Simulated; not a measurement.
# ScIn3: structure types compared, part 3 of 3

2 trial structures of ScIn3 are relaxed, then compared.

DFT PBE, scalar-relativistic, plane waves, PAW.

**8. Relaxing cell and atoms (candidate B)**

Contents of input.yaml:

```yaml
crystal:
  lattice:
    - [0.0, 3.6205603503, 3.6205603503]
    - [3.6205603503, 0.0, 3.6205603503]
    - [3.6205603503, 3.6205603503, 0.0]
  atoms:
    - { symbol: Sc, position: [0.0, 0.0, 0.0] }
    - { symbol: In, position: [0.5, 0.5, 0.5] }
    - { symbol: In, position: [0.25, 0.25, 0.25] }
    - { symbol: In, position: [0.75, 0.75, 0.75] }
basis:
  ecutwfc: 420
kpoints:
  mp_grid: { grid: [12, 12, 12] }
hamiltonian:
  xc: pbe
scf:
  occupations: { method: gaussian, width: 0.1 }
output:
  forces: true
  stress: true
  eigenvalues: true
relax:
  adjacent_minimum: "off"
  f_tol: 0.01
  max_steps: 80
  cell: { stress_tol: 0.05 }
```

On the command line:

```bash
$ dft run input.yaml --threads 1 --pin off --max-ram 2560MiB --backend cpu --events-out ev --progress --plain --runs-dir out
```

Standard output:

```text
Warning: RAYON_NUM_THREADS=1 ignored (pool sized by the plan → 1); use --threads N
Engine: dft, x86_64-unknown-linux-gnu
Pseudopotentials: kind: paw
Pseudopotential: Sc, paw, valence charge 11, recommended cutoff 420 eV (normal), Sc.paw
Pseudopotential: In, paw, valence charge 13, recommended cutoff 420 eV (normal), In.paw
Functional definition: PBE
  parameter kappa = 0.804
  parameter beta = 0.06672455060314922
  exchange = pbe_x(kappa = kappa, mu = beta*pi^2/3)
  correlation = pbe_c(beta = beta)
Crystal: 4 atoms, lattice volume = 94.920 Å³
Basis set: ecut = 420 eV, 1837 PW (Γ), exchange–correlation on 72×72×72 points (8 copies of the dense FFT grid, shifted against one another)
Bands: 30, of which v1, the nominal top of the filled ones, is band 25 counted from 1 (24 counted from 0)
Symmetry: 48 space group operations
Space group: Fm-3m (ITA 225), of the structure as read, at distance tolerance 4.6e-5 Å
k-points: 72 of 1728
Non-local potential: Sc, projectors of the file, l = 0: 3, l = 1: 2, l = 2: 3, l = 3: 1
Non-local potential: In, projectors of the file, l = 0: 2, l = 1: 2, l = 2: 2, l = 3: 2
PAW form: soft (Blöchl's): semilocal exchange-correlation on the pseudo side does not see the compensation charge
PAW one-centre angular grid: Sc, 590 points (default); XC on 64 Gauss nodes
PAW one-centre angular grid: In, 590 points (default); XC on 64 Gauss nodes
Initial density: superposition of atomic densities (neutral atoms: chi_scale 0, normalization atom), corrected by the library's trained network
Initial wavefunctions: pseudopotential atomic-orbital guess
Functional: x = pbe(κ = 0.804, μ = 0.2195149727645171), c = pbe(β = 0.06672455060314922)
SCF iter   1: F=—  HF=-18929.510315 eV  |F-HF|=—  |Δ(HF+E_count)|=         —  Δρ=2.93e-3  dr2=1.66e-2  ethr=1.77e-3  ⟨swp⟩=6.0  Hψ=9498  notcnv=0
preconditioner: auto → Kerker (q_TF=auto, 2.452 Å⁻¹)  [metal: Δε(μ)=0.027 eV  Ē_g=12.639 eV  σ=0.100 eV  W_gap=0.15  n_scr=14 (ndim 8)  ℏωp=24.7 eV  f_vac=0.000  D(μ)=3.07/eV (n_scr^D=14)]
SCF iter   2: F=—  HF=-18929.507838 eV  |F-HF|=—  |Δ(HF+E_count)|=   2.48e-3  Δρ=8.02e-4  dr2=5.96e-4  ethr=3.31e-5  ⟨swp⟩=1.9  Hψ=2964  notcnv=0  defer=15
SCF iter   3: F=—  HF=-18929.507855 eV  |F-HF|=—  |Δ(HF+E_count)|=   1.72e-5  Δρ=4.54e-4  dr2=2.32e-4  ethr=1.19e-6  ⟨swp⟩=2.0  Hψ=2758  notcnv=0  defer=15
SCF iter   4: F=—  HF=-18929.507862 eV  |F-HF|=—  |Δ(HF+E_count)|=   7.44e-6  Δρ=8.00e-5  dr2=1.06e-5  ethr=4.65e-7  ⟨swp⟩=2.0  Hψ=2574  notcnv=0  defer=15
SCF iter   5: F=—  HF=-18929.507860 eV  |F-HF|=—  |Δ(HF+E_count)|=   2.85e-6  Δρ=2.41e-5  dr2=8.66e-7  ethr=2.12e-8  ⟨swp⟩=2.0  Hψ=2576  notcnv=0  defer=15
SCF iter   6: F=-18929.507859 eV  HF=-18929.507859 eV  |F-HF|=2.70e-9  |Δ(HF+E_count)|=   7.97e-8  Δρ=5.47e-6  dr2=1.42e-8  ethr=2.00e-10  ⟨swp⟩=7.2  Hψ=9089  notcnv=0
SCF 1 converged in 6 iterations: F = -18929.507859 eV  dr2 = 1.42e-8
relax step   1: F+E_penalty+E_count = -18929.50785943 eV  Δ(F+E_penalty+E_count) = +0.000e0 eV  max|allowed force component| = 1.850e-17 eV/Å  Δτ_max = 0.0000 Å  P = +3.118 GPa  Ω = 94.920 Å³  (6 SCF iters, dr2 threshold 1.00e-7 eV, accepted)
Crystal: 4 atoms, lattice volume = 102.287 Å³
Basis set: ecut = 420 eV, 1989 PW (Γ), exchange–correlation on 72×72×72 points (8 copies of the dense FFT grid, shifted against one another)
Initial density: handed on by an earlier stage of this run
Initial wavefunctions: those handed on with the density
iter 1 solved again at ethr=1.95e-4 eV; its pass at ethr=3.10e-3 eV (dr2=9.73e-2 eV) is discarded
SCF iter   1: F=—  HF=-18929.573423 eV  |F-HF|=—  |Δ(HF+E_count)|=         —  Δρ=5.84e-3  dr2=9.91e-2  ethr=1.95e-4  ⟨swp⟩=1.0  Hψ=11164  notcnv=0
preconditioner: auto → Kerker (q_TF=auto, 2.421 Å⁻¹)  [metal: Δε(μ)=0.035 eV  Ē_g=12.555 eV  σ=0.100 eV  W_gap=0.19  n_scr=26 (ndim 8)  ℏωp=23.8 eV  f_vac=0.000  D(μ)=2.91/eV (n_scr^D=14)]
SCF iter   2: F=—  HF=-18929.557516 eV  |F-HF|=—  |Δ(HF+E_count)|=   1.59e-2  Δρ=2.03e-3  dr2=5.87e-3  ethr=1.95e-4  ⟨swp⟩=2.0  Hψ=2724  notcnv=0
SCF iter   3: F=—  HF=-18929.556234 eV  |F-HF|=—  |Δ(HF+E_count)|=   1.28e-3  Δρ=1.21e-3  dr2=1.98e-3  ethr=1.17e-5  ⟨swp⟩=1.5  Hψ=2464  notcnv=0
SCF iter   4: F=—  HF=-18929.555556 eV  |F-HF|=—  |Δ(HF+E_count)|=   6.78e-4  Δρ=1.91e-4  dr2=6.32e-5  ethr=3.96e-6  ⟨swp⟩=2.0  Hψ=3969  notcnv=0
SCF iter   5: F=—  HF=-18929.555543 eV  |F-HF|=—  |Δ(HF+E_count)|=   1.33e-5  Δρ=5.05e-5  dr2=3.22e-6  ethr=1.26e-7  ⟨swp⟩=3.0  Hψ=3793  notcnv=0
SCF iter   6: F=-18929.555543 eV  HF=-18929.555543 eV  |F-HF|=4.91e-8  |Δ(HF+E_count)|=   7.40e-8  Δρ=1.12e-5  dr2=1.01e-7  ethr=8.00e-10  ⟨swp⟩=6.3  Hψ=8371  notcnv=0
SCF 2 converged in 6 iterations: F = -18929.555543 eV  dr2 = 1.01e-7
relax step   2: F+E_penalty+E_count = -18929.55554326 eV  Δ(F+E_penalty+E_count) = -4.768e-2 eV  max|allowed force component| = 4.395e-17 eV/Å  Δτ_max = 0.0000 Å  P = -0.698 GPa  Ω = 102.287 Å³  energy of the carried Pulay correction = -1.789e-3 eV  (6 SCF iters, dr2 threshold 4.00e-7 eV, accepted)
Crystal: 4 atoms, lattice volume = 100.856 Å³
iter 1 solved again at ethr=5.96e-6 eV; its pass at ethr=3.10e-3 eV (dr2=2.98e-3 eV) is discarded
SCF iter   1: F=—  HF=-18929.559907 eV  |F-HF|=—  |Δ(HF+E_count)|=         —  Δρ=1.05e-3  dr2=3.11e-3  ethr=5.96e-6  ⟨swp⟩=1.6  Hψ=11197  notcnv=0
preconditioner: auto → Kerker (q_TF=auto, 2.427 Å⁻¹)  [metal: Δε(μ)=0.031 eV  Ē_g=12.384 eV  σ=0.100 eV  W_gap=0.17  n_scr=26 (ndim 8)  ℏωp=24.0 eV  f_vac=0.000  D(μ)=3.28/eV (n_scr^D=26)]
SCF iter   2: F=—  HF=-18929.559527 eV  |F-HF|=—  |Δ(HF+E_count)|=   3.79e-4  Δρ=5.36e-4  dr2=8.59e-4  ethr=5.96e-6  ⟨swp⟩=1.6  Hψ=2259  notcnv=0
SCF iter   3: F=—  HF=-18929.559376 eV  |F-HF|=—  |Δ(HF+E_count)|=   1.51e-4  Δρ=8.97e-5  dr2=1.72e-5  ethr=1.72e-6  ⟨swp⟩=2.0  Hψ=2400  notcnv=0
SCF iter   4: F=—  HF=-18929.559373 eV  |F-HF|=—  |Δ(HF+E_count)|=   3.22e-6  Δρ=2.32e-5  dr2=5.24e-7  ethr=3.44e-8  ⟨swp⟩=2.7  Hψ=3457  notcnv=0
iter 5 did not close the SCF: its close was put off for the readings that it lacked (scf_convergence_deferred on its scf_iter line)
SCF iter   5: F=-18929.559373 eV  HF=-18929.559373 eV  |F-HF|=1.39e-8  |Δ(HF+E_count)|=   8.11e-8  Δρ=4.69e-6  dr2=3.44e-8  ethr=1.05e-9  ⟨swp⟩=3.0  Hψ=3825  notcnv=0
SCF iter   6: F=-18929.559373 eV  HF=-18929.559373 eV  |F-HF|=1.42e-10  |Δ(HF+E_count)|=   3.18e-9  Δρ=1.42e-6  dr2=1.82e-9  ethr=6.87e-11  ⟨swp⟩=2.0  Hψ=7349  notcnv=0
SCF 3 converged in 6 iterations: F = -18929.559373 eV  dr2 = 1.82e-9
relax step   3: F+E_penalty+E_count = -18929.55937253 eV  Δ(F+E_penalty+E_count) = -3.829e-3 eV  max|allowed force component| = 3.441e-17 eV/Å  Δτ_max = 0.0000 Å  P = -0.077 GPa  Ω = 100.856 Å³  energy of the carried Pulay correction = -1.459e-3 eV  (6 SCF iters, dr2 threshold 4.00e-7 eV, accepted)
Crystal: 4 atoms, lattice volume = 100.681 Å³
iter 1 solved again at ethr=9.26e-8 eV; its pass at ethr=3.10e-3 eV (dr2=4.63e-5 eV) is discarded
SCF iter   1: F=—  HF=-18929.559462 eV  |F-HF|=—  |Δ(HF+E_count)|=         —  Δρ=1.32e-4  dr2=4.94e-5  ethr=9.26e-8  ⟨swp⟩=2.2  Hψ=10571  notcnv=0
preconditioner: auto → Kerker (q_TF=auto, 2.428 Å⁻¹)  [metal: Δε(μ)=0.037 eV  Ē_g=12.416 eV  σ=0.100 eV  W_gap=0.20  n_scr=26 (ndim 8)  ℏωp=24.0 eV  f_vac=0.000  D(μ)=3.22/eV (n_scr^D=26)]
SCF iter   2: F=—  HF=-18929.559460 eV  |F-HF|=—  |Δ(HF+E_count)|=   2.53e-6  Δρ=6.66e-5  dr2=1.33e-5  ethr=9.26e-8  ⟨swp⟩=1.6  Hψ=2267  notcnv=0
SCF iter   3: F=—  HF=-18929.559454 eV  |F-HF|=—  |Δ(HF+E_count)|=   5.31e-6  Δρ=1.17e-5  dr2=3.39e-7  ethr=2.65e-8  ⟨swp⟩=2.0  Hψ=2393  notcnv=0
iter 4 did not close the SCF: its close was put off for the readings that it lacked (scf_convergence_deferred on its scf_iter line)
SCF iter   4: F=-18929.559454 eV  HF=-18929.559454 eV  |F-HF|=5.67e-9  |Δ(HF+E_count)|=   7.92e-8  Δρ=3.48e-6  dr2=1.27e-8  ethr=6.78e-10  ⟨swp⟩=2.4  Hψ=3089  notcnv=0
iter 5 did not close the SCF: its close was put off for the readings that it lacked (scf_convergence_deferred on its scf_iter line)
SCF iter   5: F=-18929.559454 eV  HF=-18929.559454 eV  |F-HF|=2.00e-10  |Δ(HF+E_count)|=   3.13e-9  Δρ=7.02e-7  dr2=7.00e-10  ethr=2.53e-11  ⟨swp⟩=2.6  Hψ=3334  notcnv=0
SCF iter   6: F=-18929.559454 eV  HF=-18929.559454 eV  |F-HF|=1.82e-11  |Δ(HF+E_count)|=    0.00e0  Δρ=2.19e-7  dr2=4.24e-11  ethr=1.40e-12  ⟨swp⟩=1.7  Hψ=6514  notcnv=0
SCF 4 converged in 6 iterations: F = -18929.559454 eV  dr2 = 4.24e-11
relax step   4: F+E_penalty+E_count = -18929.55945433 eV  Δ(F+E_penalty+E_count) = -8.180e-5 eV  max|allowed force component| = 2.978e-17 eV/Å  Δτ_max = 0.0000 Å  P = +0.002 GPa  Ω = 100.681 Å³  energy of the carried Pulay correction = -1.418e-3 eV  (6 SCF iters, dr2 threshold 1.49e-8 eV, accepted)
Initial wavefunctions: pseudopotential atomic-orbital guess (no wavefunctions were taken with the density)
iter 1 solved again at ethr=2.97e-8 eV; its pass at ethr=3.10e-3 eV (dr2=1.49e-5 eV) is discarded
SCF iter   1: F=—  HF=-18929.560773 eV  |F-HF|=—  |Δ(HF+E_count)|=         —  Δρ=1.06e-4  dr2=2.05e-6  ethr=2.97e-8  ⟨swp⟩=3.8  Hψ=15222  notcnv=0
preconditioner: auto → Kerker (q_TF=auto, 2.428 Å⁻¹)  [metal: Δε(μ)=0.037 eV  Ē_g=12.420 eV  σ=0.100 eV  W_gap=0.21  n_scr=26 (ndim 8)  ℏωp=24.0 eV  f_vac=0.000  D(μ)=3.22/eV (n_scr^D=14)]
SCF iter   2: F=—  HF=-18929.560774 eV  |F-HF|=—  |Δ(HF+E_count)|=   8.54e-7  Δρ=5.12e-5  dr2=4.30e-7  ethr=4.10e-9  ⟨swp⟩=2.0  Hψ=3240  notcnv=0
SCF iter   3: F=—  HF=-18929.560775 eV  |F-HF|=—  |Δ(HF+E_count)|=   6.26e-7  Δρ=1.14e-5  dr2=4.34e-8  ethr=8.59e-10  ⟨swp⟩=2.0  Hψ=3491  notcnv=0
SCF iter   4: F=—  HF=-18929.560775 eV  |F-HF|=—  |Δ(HF+E_count)|=   1.68e-8  Δρ=5.78e-7  dr2=2.14e-10  ethr=8.68e-11  ⟨swp⟩=2.0  Hψ=3678  notcnv=0
iter 5 did not close the SCF: its close was put off for the readings that it lacked (scf_convergence_deferred on its scf_iter line)
SCF iter   5: F=-18929.560775 eV  HF=-18929.560775 eV  |F-HF|=0.00e0  |Δ(HF+E_count)|=  2.04e-10  Δρ=1.76e-7  dr2=2.12e-11  ethr=1.00e-12  ⟨swp⟩=3.0  Hψ=3813  notcnv=0
SCF iter   6: F=-18929.560775 eV  HF=-18929.560775 eV  |F-HF|=3.64e-12  |Δ(HF+E_count)|=  1.09e-11  Δρ=3.09e-8  dr2=1.19e-12  ethr=1.00e-12  ⟨swp⟩=3.2  Hψ=6928  notcnv=0
SCF 5 converged in 6 iterations: F = -18929.560775 eV  dr2 = 1.19e-12
relax step   5: F+E_penalty+E_count = -18929.56077492 eV  Δ(F+E_penalty+E_count) = -1.321e-3 eV  max|allowed force component| = 1.850e-17 eV/Å  Δτ_max = 0.0000 Å  P = -0.005 GPa  Ω = 100.681 Å³  stress off target by 4.62e-3 GPa  SCF on the basis re-selected at this cell (its energy is not comparable with the rows above)  (6 SCF iters)
basis re-selected at this cell: Δ(F+E_penalty+E_count) = -1.321e-3 eV, ΔP = -0.007 GPa vs the last step (what re-selecting the basis moved, of the pressure what is left beyond the Pulay correction that the steps carried, after the strain that the cell walked since its last selection, with what the two solves' SCF thresholds leave and, on support functions, any second-order correction that the steps lacked; it is no measure of the basis error at this ecutwfc). This SCF's stress stands 4.62e-3 GPa from its target on what of the cell is left free (relax.cell.stress_tol is 5.00e-2 GPa) and its largest allowed force component is 1.85e-17 eV/Å (relax.f_tol is 1.00e-2 eV/Å): within both
SCF converged after 6 iterations
Free energy (F): -18929.560775 eV
Harris-Foulkes:  -18929.560775 eV  (|F-HF|=3.64e-12)
Internal energy: -18929.544697 eV  (E = F + TS)
E sigma→0 (E₀):  -18929.552736 eV
Entropy (-TS):   -0.016078 eV (-4.019 meV/atom)
Fermi energy:    10.595655 eV
--- Per-component energies (eV) ---
  E_band       = -224.811794
  E_kinetic    = 985.751765
  E_local      = -4023.488734  (includes V_loc(G=0)·N_el)
  E_nonlocal   = 1181.767423
  E_hartree    = 1538.207714
  E_xc         = -751.979510
  E_vxc        = -428.920115  (∫ρ·V_xc dr)
  E_paw        = -13413.889200  (= ΣΔE_a)
  E_vpaw       = -1016.337586  (= ΣTr[D̂ρ^β])
  E_aug_tail   = 0.000086  (compensation charges beyond the density's cutoff)
  E_ewald      = -4445.914242
  E_smearing   = -0.016078  (= −TS)
  E_closure    = 0.000000  (closes the sum)
  Σ components = -18929.560775   (vs F -18929.560775, Δ=0.00e0)
--- Forces (eV/Å), atoms counted from 1 ---
  atom   1  Sc     0.00000000    -0.00000000     0.00000000
  atom   2  In     0.00000000    -0.00000000     0.00000000
  atom   3  In     0.00000000    -0.00000000    -0.00000000
  atom   4  In     0.00000000     0.00000000    -0.00000000
  max |Σ_I F_I| component: 3.24e-17 eV/Å
--- Stress (GPa, compression-positive) ---
       -0.004624      -0.000000      -0.000000
       -0.000000      -0.004624       0.000000
       -0.000000       0.000000      -0.004624
  P = ⅓ Tr σ = -0.0046 GPa (-0.046 kbar)
--- Band table (eV; the first three rows and the last of 72) ---
  k-point 0: bands = ["-39.9072", "-18.5278", "-18.5278", "-18.5278", "-4.1593", "-4.1593", "-4.1188", "-4.1188", "-4.1188", "-3.9966", "-3.9966", "-3.9966", "-3.8428", "-3.8428", "-3.7892", "-3.7892", "-3.7812", "-3.7812", "-3.7812", "1.3830", "8.3699", "9.1137", "9.1137", "9.1137", "10.1252", "11.1493", "11.1493", "11.1493", "11.2112", "11.2112"]
  k-point 1: bands = ["-39.9072", "-18.5279", "-18.5278", "-18.5278", "-4.1542", "-4.1542", "-4.1246", "-4.1232", "-4.1232", "-3.9923", "-3.9923", "-3.9854", "-3.8439", "-3.8439", "-3.7990", "-3.7990", "-3.7875", "-3.7743", "-3.7743", "1.4446", "7.8826", "9.1003", "9.1003", "9.3147", "9.8983", "10.7892", "10.7892", "11.6493", "11.6493", "11.7607"]
  k-point 2: bands = ["-39.9072", "-18.5282", "-18.5278", "-18.5278", "-4.1410", "-4.1410", "-4.1357", "-4.1327", "-4.1327", "-3.9817", "-3.9817", "-3.9588", "-3.8483", "-3.8483", "-3.8140", "-3.8140", "-3.8058", "-3.7671", "-3.7671", "1.6288", "7.0502", "8.9376", "9.0516", "9.0516", "10.4662", "10.5319", "10.5319", "11.8445", "12.1133", "12.1133"]
  k-point 71: bands = ["-39.9071", "-18.5290", "-18.5290", "-18.5283", "-4.1764", "-4.1541", "-4.1541", "-4.0823", "-4.0403", "-3.9603", "-3.9603", "-3.9326", "-3.9109", "-3.8833", "-3.8504", "-3.8504", "-3.7918", "-3.7918", "-3.7244", "4.5722", "4.7530", "4.7530", "6.8043", "10.0301", "10.0301", "11.0986", "11.1809", "11.7116", "12.1165", "13.1736"]
--- Relaxed structure (4 steps of the walk, 4 accepted, 1 SCFs on fresh bases) ---
  F+E_penalty+E_count = -18929.56077492 eV   max|allowed force component| = 1.850e-17 eV/Å   (the final SCF, on the basis selected at the relaxed cell)
  cell:  # Å, volume = 100.6807 Å³
    - [-1.7196880611022617e-34, 3.6923712421020927, 3.6923712421020927]
    - [3.6923712421020927, 5.095372032895589e-34, 3.6923712421020927]
    - [3.6923712421020927, 3.6923712421020927, -2.86614676850377e-34]
  atoms:
    - { symbol: Sc, position: [2.541099046083692e-35, -1.1904637779778797e-35, -1.3722800640690466e-35] }
    - { symbol: In, position: [0.5, 0.5, 0.5] }
    - { symbol: In, position: [0.25, 0.25, 0.25] }
    - { symbol: In, position: [0.75, 0.75, 0.75] }
```

Wall time 45 s (1 thread of Intel Xeon at 2.80GHz (Skylake/Cascade Lake), shared host); peak memory 0.54 GiB.

Relaxation path:

| step | energy from step 1 (eV/cell) | largest force component (eV/Å) | pressure (GPa) | volume (Å³) |
| --- | --- | --- | --- | --- |
| 1 | 0.0000 | 0.0000 | 3.12 | 94.92 |
| 2 | -0.0477 | 0.0000 | -0.70 | 102.29 |
| 3 | -0.0515 | 0.0000 | -0.08 | 100.86 |
| 4 | -0.0516 | 0.0000 | 0.00 | 100.68 |
| 5 | -0.0529 | 0.0000 | 0.00 | 100.68 |

Step 1 is the start. Step 5 repeats the geometry before it on a plane-wave basis chosen anew for that cell, so its energy need not be comparable with the rows above.

Lengths and angles in the start's conventional setting:

|  | before | after | change |
| --- | --- | --- | --- |
| a (Å) | 7.241 | 7.385 | +2.0 % |
| b (Å) | 7.241 | 7.385 | +2.0 % |
| c (Å) | 7.241 | 7.385 | +2.0 % |
| volume (Å³/atom) | 23.73 | 25.17 | +6.1 % |
| shortest distance (Å) | 3.135 | 3.198 | +2.0 % |
| space group (0.01 Å) | Fm-3m | Fm-3m | same |

The run keeps the 48 symmetry operations of the start, so it could not have lowered the symmetry.

**9. Relaxation repeated from the new cell (candidate B)**

input.yaml: that of step 8 with these lines changed.

```diff
@@ -2,5 +2,5 @@
   lattice:
-    - [0.0, 3.6205603503, 3.6205603503]
-    - [3.6205603503, 0.0, 3.6205603503]
-    - [3.6205603503, 3.6205603503, 0.0]
+    - [0.0, 3.6923712421, 3.6923712421]
+    - [3.6923712421, 0.0, 3.6923712421]
+    - [3.6923712421, 3.6923712421, 0.0]
   atoms:
```

On the command line:

```bash
$ dft run input.yaml --threads 1 --pin off --max-ram 2560MiB --backend cpu --events-out ev --progress --plain --runs-dir out
```

Standard output, shortened:

```text
Warning: RAYON_NUM_THREADS=1 ignored (pool sized by the plan → 1); use --threads N
[...]
[... 4 set-up lines as earlier in the session ...]
[...]
Crystal: 4 atoms, lattice volume = 100.681 Å³
[...]
  F+E_penalty+E_count = -18929.56077492 eV   max|allowed force component| = 1.590e-17 eV/Å   (the final SCF, on the basis selected at the relaxed cell)
  cell:  # Å, volume = 100.6807 Å³
    - [0.0, 3.6923712421, 3.6923712421]
    - [3.6923712421, 0.0, 3.6923712421]
    - [3.6923712421, 3.6923712421, 0.0]
  atoms:
    - { symbol: Sc, position: [0.0, 0.0, 0.0] }
    - { symbol: In, position: [0.5, 0.5, 0.5] }
    - { symbol: In, position: [0.25, 0.25, 0.25] }
    - { symbol: In, position: [0.75, 0.75, 0.75] }
```

It took 21 s on 1 thread of Intel Xeon at 2.80GHz (Skylake/Cascade Lake), shared host; peak memory 0.55 GiB.

Step by step:

| step | E - E(step 1) (eV/cell) | largest force component (eV/Å) | pressure (GPa) | volume (Å³) |
| --- | --- | --- | --- | --- |
| 1 | 0.0000 | 0.0000 | 0.00 | 100.68 |
| 2 | 0.0000 | 0.0000 | 0.00 | 100.68 |

Step 1 is the start. Step 2 repeats the geometry before it on a plane-wave basis chosen anew for that cell, so its energy need not be comparable with the rows above.

Lengths and angles in the start's conventional setting:

|  | before | after | change |
| --- | --- | --- | --- |
| a (Å) | 7.385 | 7.385 | 0.0 % |
| b (Å) | 7.385 | 7.385 | 0.0 % |
| c (Å) | 7.385 | 7.385 | 0.0 % |
| volume (Å³/atom) | 25.17 | 25.17 | 0.0 % |
| shortest distance (Å) | 3.198 | 3.198 | 0.0 % |
| space group (0.01 Å) | Fm-3m | Fm-3m | same |

The run keeps the 48 symmetry operations of the start, so it could not have lowered the symmetry.

**10. What came out**

What follows sums up all 3 parts.

Formation energies count from the elements, computed with the same settings in runs not shown here.

```
candidate                                                 start  space group at the end  atoms  volume (Å³/atom)  energy above the lowest (meV/atom)  gap on the mesh (eV)  formation energy (eV/atom)
        A  structure reported for this formula (Pm-3m, No. 221)                   Pm-3m      4             23.35                                 0.0                  0.00                      -0.307
        B                     BiF3 (D0_3) type (Fm-3m, No. 225)                   Fm-3m      4             25.17                               255.1                  0.00                      -0.052
```

In words: A (Pm-3m) is lowest, 255 meV/atom under B. Other structures, not tried here, may lie lower. With -0.31 eV/atom the lowest lies under the elements, which doesn't yet make it stable against other compounds of them.
